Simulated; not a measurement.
**Mo2N: properties of a relaxed candidate**

This session takes a relaxed cell of Mo2N and sets out to see whether it has a gap, which orbitals make up the states near it and how charge is shared, tighten the relaxation and test it by its phonons.

Method: DFT PBE, scalar-relativistic, plane waves, PAW.

1 further run of the same task is left out (it didn't finish).

## Step 1: Starting point

Symmetry: I4_1/amd, No. 141, tetragonal system. Conventional cell: a = 4.253 Å, b = 4.253 Å, c = 8.029 Å, α = 90.00°, β = 90.00°, γ = 90.00°. Mo (site symmetry 2mm) has 3 N at 2.09 to 2.13 Å as nearest neighbours. Around N (site symmetry -4m2) lie 6 Mo at 2.09 to 2.13 Å.

Structure file:

```cif
data_structure
_symmetry_space_group_name_H-M 'P 1'
_symmetry_Int_Tables_number 1
_cell_length_a 5.0164
_cell_length_b 5.0164
_cell_length_c 5.0164
_cell_angle_alpha 129.831
_cell_angle_beta 129.831
_cell_angle_gamma 73.677
_cell_volume 72.63
loop_
_atom_site_label
_atom_site_type_symbol
_atom_site_fract_x
_atom_site_fract_y
_atom_site_fract_z
_atom_site_occupancy
Mo1 Mo 0.26068 0.26068 0.00000 1
Mo2 Mo 0.01068 0.51068 0.50000 1
Mo3 Mo 0.48932 0.98932 0.50000 1
Mo4 Mo 0.73932 0.73932 0.00000 1
N1 N 0.00000 0.00000 0.00000 1
N2 N 0.75000 0.25000 0.50000 1
```

At a tolerance of 0.05 Å it has space group I4_1/amd (No. 141); it has 12.11 Å³/atom, an uncorrected energy of -0.27 eV/atom over the elements.

## Step 2: Bands, states and charges

input.yaml

```yaml
crystal:
  lattice:
    - [-2.1267136096, 2.1267136096, 4.0147432916]
    - [2.1267136096, -2.1267136096, 4.0147432916]
    - [2.1267136096, 2.1267136096, -4.0147432916]
  atoms:
    - { symbol: Mo, position: [0.260682371, 0.260682371, 0.0] }
    - { symbol: Mo, position: [0.010682371, 0.510682371, 0.5] }
    - { symbol: Mo, position: [0.489317629, 0.989317629, 0.5] }
    - { symbol: Mo, position: [0.739317629, 0.739317629, 0.0] }
    - { symbol: "N", position: [0.0, 0.0, 0.0] }
    - { symbol: "N", position: [0.75, 0.25, 0.5] }
basis:
  ecutwfc: 420
kpoints:
  mp_grid: { grid: [12, 12, 12] }
  band_path:
    path:
      - [[0.0, 0.0, 0.0], [0.0, 0.0, 0.5], [0.25, 0.25, 0.25], [0.0, 0.5, 0.0], [0.0, 0.0, 0.0], [0.5, 0.5, -0.5], [0.32015239, 0.67984761, -0.32015239]]
      - [[-0.32015239, 0.32015239, 0.32015239], [0.0, 0.0, 0.0]]
      - [[0.0, 0.0, 0.5], [-0.14030478, 0.14030478, 0.5]]
      - [[0.5, 0.5, -0.14030478], [0.5, 0.5, -0.5]]
    npoints: 14
hamiltonian:
  xc: pbe
scf:
  occupations: { method: gaussian, width: 0.1 }
  n_extra_bands: 15
output:
  forces: true
  stress: true
  eigenvalues: true
  populations: true
  dos: { projected: true, de: 0.02, nscf_kmesh: { grid: [15, 15, 15] } }
  bader: true
  write_density: true
  write_potential: true
  elf: true
  volumetric_format: npy
```

Launch:

```bash
$ dft run input.yaml --threads 1 --pin off --max-ram 2560MiB --backend cpu --events-out ev --progress --plain --runs-dir out
```

Output:

```text
Warning: RAYON_NUM_THREADS=1 ignored (pool sized by the plan → 1); use --threads N
scf.n_extra_bands = 15 over 33 filled bands (N_el = 66.0): the run solves 48 bands
Engine: dft, x86_64-unknown-linux-gnu
Pseudopotentials: kind: paw
Pseudopotential: Mo, paw, valence charge 14, recommended cutoff 420 eV (normal), Mo.paw
Pseudopotential: N, paw, valence charge 5, recommended cutoff 420 eV (normal), N.paw
Functional definition: PBE
  parameter kappa = 0.804
  parameter beta = 0.06672455060314922
  exchange = pbe_x(kappa = kappa, mu = beta*pi^2/3)
  correlation = pbe_c(beta = beta)
Crystal: 6 atoms, lattice volume = 72.633 Å³
Basis set: ecut = 420 eV, 1405 PW (Γ), exchange–correlation on 72×72×72 points (8 copies of the dense FFT grid, shifted against one another)
Bands: 48, of which v1, the nominal top of the filled ones, is band 33 counted from 1 (32 counted from 0)
Symmetry: 16 space group operations
Space group: I41/amd (ITA 141), of the structure as read, at distance tolerance 4.2e-5 Å
k-points: 163 of 1728
Non-local potential: Mo, projectors of the file, l = 0: 3, l = 1: 2, l = 2: 2, l = 3: 1
Non-local potential: N, projectors of the file, l = 0: 2, l = 1: 2, l = 2: 1
PAW form: soft (Blöchl's): semilocal exchange-correlation on the pseudo side does not see the compensation charge
PAW one-centre angular grid: Mo, 590 points (default); XC on 64 Gauss nodes
PAW one-centre angular grid: N, 110 points (default); XC on 64 Gauss nodes
Initial density: superposition of atomic densities (neutral atoms: chi_scale 0, normalization atom), corrected by the library's trained network
Initial wavefunctions: pseudopotential atomic-orbital guess
Functional: x = pbe(κ = 0.804, μ = 0.2195149727645171), c = pbe(β = 0.06672455060314922)
SCF iter   1: F=—  HF=-20593.719261 eV  |F-HF|=—  |Δ(HF+E_count)|=         —  Δρ=4.91e-3  dr2=8.17e-3  ethr=1.77e-3  ⟨swp⟩=5.4  Hψ=31196  notcnv=0  defer=86
preconditioner: auto → Kerker (q_TF=auto, 2.685 Å⁻¹)  [metal: Δε(μ)=0.010 eV  Ē_g=9.077 eV  σ=0.100 eV  W_gap=0.06  n_scr=22 (ndim 8)  ℏωp=25.4 eV  f_vac=0.000  D(μ)=4.37/eV (n_scr^D=36)]
SCF iter   2: F=—  HF=-20593.721505 eV  |F-HF|=—  |Δ(HF+E_count)|=   2.24e-3  Δρ=2.77e-3  dr2=2.47e-3  ethr=1.24e-5  ⟨swp⟩=1.4  Hψ=9446  notcnv=0  defer=132
SCF iter   3: F=—  HF=-20593.722422 eV  |F-HF|=—  |Δ(HF+E_count)|=   9.17e-4  Δρ=3.50e-4  dr2=9.76e-5  ethr=3.75e-6  ⟨swp⟩=2.9  Hψ=11164  notcnv=0  defer=132
SCF iter   4: F=—  HF=-20593.722410 eV  |F-HF|=—  |Δ(HF+E_count)|=   1.22e-5  Δρ=9.55e-5  dr2=6.66e-6  ethr=1.48e-7  ⟨swp⟩=2.3  Hψ=8707  notcnv=0  defer=132
SCF iter   5: F=—  HF=-20593.722410 eV  |F-HF|=—  |Δ(HF+E_count)|=   3.98e-7  Δρ=1.53e-5  dr2=2.20e-7  ethr=1.01e-8  ⟨swp⟩=2.2  Hψ=9232  notcnv=0  defer=132
SCF iter   6: F=-20593.722410 eV  HF=-20593.722410 eV  |F-HF|=7.27e-9  |Δ(HF+E_count)|=   5.12e-9  Δρ=3.04e-6  dr2=1.09e-8  ethr=1.52e-10  ⟨swp⟩=12.0  Hψ=44456  notcnv=0
SCF 1 converged in 6 iterations: F = -20593.722410 eV  dr2 = 1.09e-8
NSCF: frozen V_eff on 130 k-points
NSCF: frozen V_eff on 288 k-points
SCF converged after 6 iterations
Free energy (F): -20593.722410 eV
Harris-Foulkes:  -20593.722410 eV  (|F-HF|=7.27e-9)
Internal energy: -20593.700473 eV  (E = F + TS)
E sigma→0 (E₀):  -20593.711441 eV
Entropy (-TS):   -0.021937 eV (-3.656 meV/atom)
Fermi energy:    20.781945 eV
--- Per-component energies (eV) ---
  E_band       = -170.950155
  E_kinetic    = 2030.157844
  E_local      = -3430.767397  (includes V_loc(G=0)·N_el)
  E_nonlocal   = 660.827440
  E_hartree    = 1126.215899
  E_xc         = -855.410701
  E_vxc        = -1070.832173  (∫ρ·V_xc dr)
  E_paw        = -13058.930154  (= ΣΔE_a)
  E_vpaw       = -612.768585  (= ΣTr[D̂ρ^β])
  E_aug_tail   = 0.000415  (compensation charges beyond the density's cutoff)
  E_ewald      = -7065.793819
  E_smearing   = -0.021937  (= −TS)
  E_closure    = 0.000000  (closes the sum)
  Σ components = -20593.722410   (vs F -20593.722410, Δ=0.00e0)
--- Forces (eV/Å), atoms counted from 1 ---
  atom   1  Mo    -0.00000000     0.00000000     0.00036731
  atom   2  Mo    -0.00000000     0.00000000     0.00036731
  atom   3  Mo    -0.00000000     0.00000000    -0.00036731
  atom   4  Mo     0.00000000     0.00000000    -0.00036731
  atom   5  N     -0.00000000     0.00000000     0.00000000
  atom   6  N      0.00000000     0.00000000     0.00000000
  max |Σ_I F_I| component: 2.47e-17 eV/Å
--- Stress (GPa, compression-positive) ---
       -0.000016       0.000000      -0.000000
        0.000000      -0.000016       0.000000
       -0.000000      -0.000000       0.005236
  P = ⅓ Tr σ = 0.0017 GPa (0.017 kbar)
--- Band table (eV; the first three rows and the last of 163) ---
  k-point 0: bands = ["-40.9784", "-40.7971", "-40.7883", "-40.7576", "-15.4898", "-15.2587", "-15.2587", "-15.2530", "-15.2530", "-15.0141", "-14.9987", "-14.8471", "-14.8471", "-14.6066", "-14.4174", "-14.4174", "3.2948", "3.8588", "13.9339", "14.9145", "14.9145", "15.2074", "15.3723", "15.4788", "15.4788", "15.6726", "16.3268", "18.6640", "18.6640", "19.3419", "19.8861", "19.8861", "20.1923", "20.1923", "20.4406", "21.0827", "22.4770", "23.1300", "23.1744", "23.2804", "23.5597", "23.5597", "23.9336", "24.5580", "24.9867", "27.2447", "29.8258", "29.8258"]
  k-point 1: bands = ["-40.9722", "-40.7994", "-40.7910", "-40.7588", "-15.4748", "-15.3066", "-15.3031", "-15.2368", "-15.2265", "-15.0061", "-14.9767", "-14.8316", "-14.8248", "-14.6190", "-14.4463", "-14.4187", "3.3871", "3.9338", "13.8575", "14.4939", "14.6739", "15.2355", "15.3109", "15.3426", "15.5297", "15.9556", "16.4487", "18.5931", "18.7348", "19.1411", "19.4575", "19.9825", "20.0643", "20.1972", "21.0621", "21.3381", "22.4485", "22.8427", "23.0521", "23.1375", "23.4664", "23.8848", "24.1236", "24.6677", "25.1291", "27.5749", "29.4025", "29.6445"]
  k-point 2: bands = ["-40.9545", "-40.8058", "-40.7982", "-40.7629", "-15.4298", "-15.4105", "-15.3991", "-15.1781", "-15.1558", "-15.0486", "-14.9268", "-14.7874", "-14.7652", "-14.6544", "-14.5154", "-14.4225", "3.6478", "4.1434", "13.6349", "13.8235", "14.2263", "14.6616", "14.8910", "15.2312", "15.8986", "16.4100", "16.9002", "18.4228", "18.9197", "18.9443", "19.0071", "19.6421", "20.2898", "20.5412", "21.5394", "21.7435", "21.7772", "22.5145", "23.0032", "23.2106", "23.7132", "24.0720", "24.6586", "24.8742", "25.5494", "28.4244", "28.4881", "29.7027"]
  k-point 162: bands = ["-40.8735", "-40.8735", "-40.7881", "-40.7881", "-15.5030", "-15.5030", "-15.0957", "-15.0957", "-15.0621", "-15.0621", "-14.9663", "-14.9663", "-14.7152", "-14.7152", "-14.4876", "-14.4876", "3.6308", "3.6308", "14.2622", "14.2622", "15.0868", "15.0868", "15.8638", "15.8638", "15.8754", "15.8754", "16.7462", "16.7462", "17.1689", "17.1689", "20.7604", "20.7604", "20.9044", "20.9044", "21.3618", "21.3618", "22.4939", "22.4939", "23.2327", "23.2327", "23.8241", "23.8241", "24.1314", "24.1314", "25.4758", "25.4758", "27.3308", "27.3308"]
--- Löwdin populations: 6 sites ---
  site symbol       q [e]
     0     Mo     13.6319
     1     Mo     13.6319
     2     Mo     13.6319
     3     Mo     13.6319
     4      N      5.5822
     5      N      5.5822
  spilling = 0.004666 (of n_electrons = 66.000000)
--- Bader charges: 6 sites ---
  site symbol  charge [e]  shift [e]
     0     Mo      0.7580     0.0001
     1     Mo      0.7580     0.0001
     2     Mo      0.7580     0.0001
     3     Mo      0.7580     0.0001
     4      N     -1.5160     0.0003
     5      N     -1.5160     0.0003
  estimated error of the sums over rays = 8.1e-4 e
```

Wall time 3 min (1 thread of Intel Xeon Platinum 8488C (Sapphire Rapids), shared host); peak memory 0.9 GiB.

Site by site:

| atom | Löwdin electrons | Bader charge (e) | Bader volume (Å³) |
| --- | --- | --- | --- |
| Mo1 | 13.63 | +0.76 | 13.9 |
| Mo2 | 13.63 | +0.76 | 13.9 |
| Mo3 | 13.63 | +0.76 | 13.9 |
| Mo4 | 13.63 | +0.76 | 13.9 |
| N5 | 5.58 | -1.52 | 8.6 |
| N6 | 5.58 | -1.52 | 8.6 |

The Löwdin counts miss 0.31 of the 66 electrons, which the atomic orbitals do not span, so they are no charges.

bands.tsv at the labelled points (eV, zero at the Fermi level; the bands nearest the Fermi level):

| point | band 30 | band 31 | band 32 | band 33 | band 34 | band 35 | band 36 | band 37 |
| --- | --- | --- | --- | --- | --- | --- | --- | --- |
| Γ | -1.44 | -0.90 | -0.90 | -0.59 | -0.59 | -0.34 | 0.30 | 1.70 |
| X | -1.89 | -1.66 | -1.66 | 0.07 | 0.07 | 1.44 | 1.44 | 1.61 |
| P | -1.44 | -1.29 | -1.29 | 0.71 | 0.71 | 1.02 | 1.02 | 1.74 |
| N | -2.11 | -1.82 | -0.69 | -0.34 | -0.12 | 0.28 | 1.10 | 1.16 |
| Γ | -1.44 | -0.90 | -0.90 | -0.59 | -0.59 | -0.34 | 0.30 | 1.70 |
| M | -3.61 | -0.02 | -0.02 | 0.12 | 0.12 | 0.58 | 0.58 | 1.71 |
| S | -1.93 | -1.22 | -1.20 | -0.31 | -0.18 | 0.88 | 1.16 | 1.21 |
| S0 | -1.93 | -1.22 | -1.20 | -0.31 | -0.18 | 0.88 | 1.16 | 1.21 |
| Γ | -1.44 | -0.90 | -0.90 | -0.59 | -0.59 | -0.34 | 0.30 | 1.70 |
| X | -1.89 | -1.66 | -1.66 | 0.07 | 0.07 | 1.44 | 1.44 | 1.61 |
| R | -2.40 | -1.71 | -1.71 | 0.44 | 0.44 | 1.05 | 1.05 | 1.68 |
| G | -2.40 | -1.71 | -1.71 | 0.44 | 0.44 | 1.05 | 1.05 | 1.68 |
| M | -3.61 | -0.02 | -0.02 | 0.12 | 0.12 | 0.58 | 0.58 | 1.71 |

Counts of states by energy window (eV from the Fermi level), total and by projection:

```
from  to  total  Mo 5s  Mo 4d  N 2p
  -8  -7   3.86   0.22   1.34  2.16
  -7  -6   4.83   0.13   1.76  2.78
  -6  -5   1.88   0.03   0.71  1.05
  -5  -4   1.69   0.21   1.26  0.17
  -4  -3   4.50   0.42   3.67  0.28
  -3  -2   4.71   0.25   4.02  0.32
  -2  -1   4.23   0.21   3.62  0.26
  -1   0   2.88   0.05   2.58  0.19
   0   1   4.65   0.06   4.15  0.32
   1   2   6.30   0.12   5.58  0.45
   2   3   5.02   0.10   4.26  0.48
   3   4   3.62   0.15   2.46  0.68
   4   5   2.57   0.31   1.30  0.50
   5   6   1.86   0.42   0.66  0.38
```

Below -8 eV lie 37 or so more states.

The maps below are laid out on this run's own conventional cell (a, b, c = 4.253, 4.253, 8.029 Å).

Density in a lattice plane of the grid's cell (edges 4.25 and 8.03 Å, at 0.000 of the third edge), which holds Mo and N.

Ten even steps from ' ' (0.17 e/Å³) to '@' (6.43 e/Å³):
```
==::..  ..++##++..  ..::
..        ......        
....        ..        ..
##++..  ..::==::..  ..++
@@@@--  ..==++==..  --@@
@@##::  ..::==::..  ::##
--::        ..        ::
          ......        
        ..++##++..      
        --@@@@@@--      
        ::%%@@%%::      
          ::--::        
--::                  ::
@@##::              ::##
@@@@--              --@@
##++..              ..++
....                  ..
..        ::--::        
==::..  ::%%@@%%::  ..--
++==..  --@@@@@@--  ..==
```
Columns run along the first of these edges and rows up along the second, over one cell in 12 and 20 even steps from the bottom left corner. Atoms in the plane (fractional): Mo at (0.00, 0.26), Mo at (0.50, 0.01), Mo at (0.50, 0.49), Mo at (0.00, 0.74), N at (0.00, 0.00), N at (0.50, 0.75).

ELF in the same plane.

Values, 12 rows by 6 columns:
```
0.74 0.48 0.21 0.49 0.21 0.48
0.51 0.20 0.49 0.79 0.49 0.20
0.33 0.57 0.74 0.04 0.74 0.57
0.71 0.37 0.48 0.79 0.48 0.37
0.13 0.33 0.28 0.49 0.28 0.33
0.34 0.29 0.61 0.28 0.61 0.29
0.13 0.33 0.42 0.68 0.42 0.32
0.71 0.42 0.33 0.13 0.33 0.42
0.33 0.61 0.29 0.33 0.29 0.61
0.51 0.26 0.33 0.13 0.33 0.26
0.74 0.47 0.37 0.68 0.36 0.48
0.01 0.74 0.57 0.28 0.57 0.74
```
Columns run along the first of these edges and rows up along the second, over one cell in 6 and 12 even steps from the bottom left corner. Atoms in the plane (fractional): Mo at (0.00, 0.26), Mo at (0.50, 0.01), Mo at (0.50, 0.49), Mo at (0.00, 0.74), N at (0.00, 0.00), N at (0.50, 0.75).

Both are smooth fields of the valence electrons: close to the nuclei they are not physical.

The highest ELF values outside the cores: 0.80 in the shell around N, 0.6 Å from N.

(Continued in part 2 of 3.)
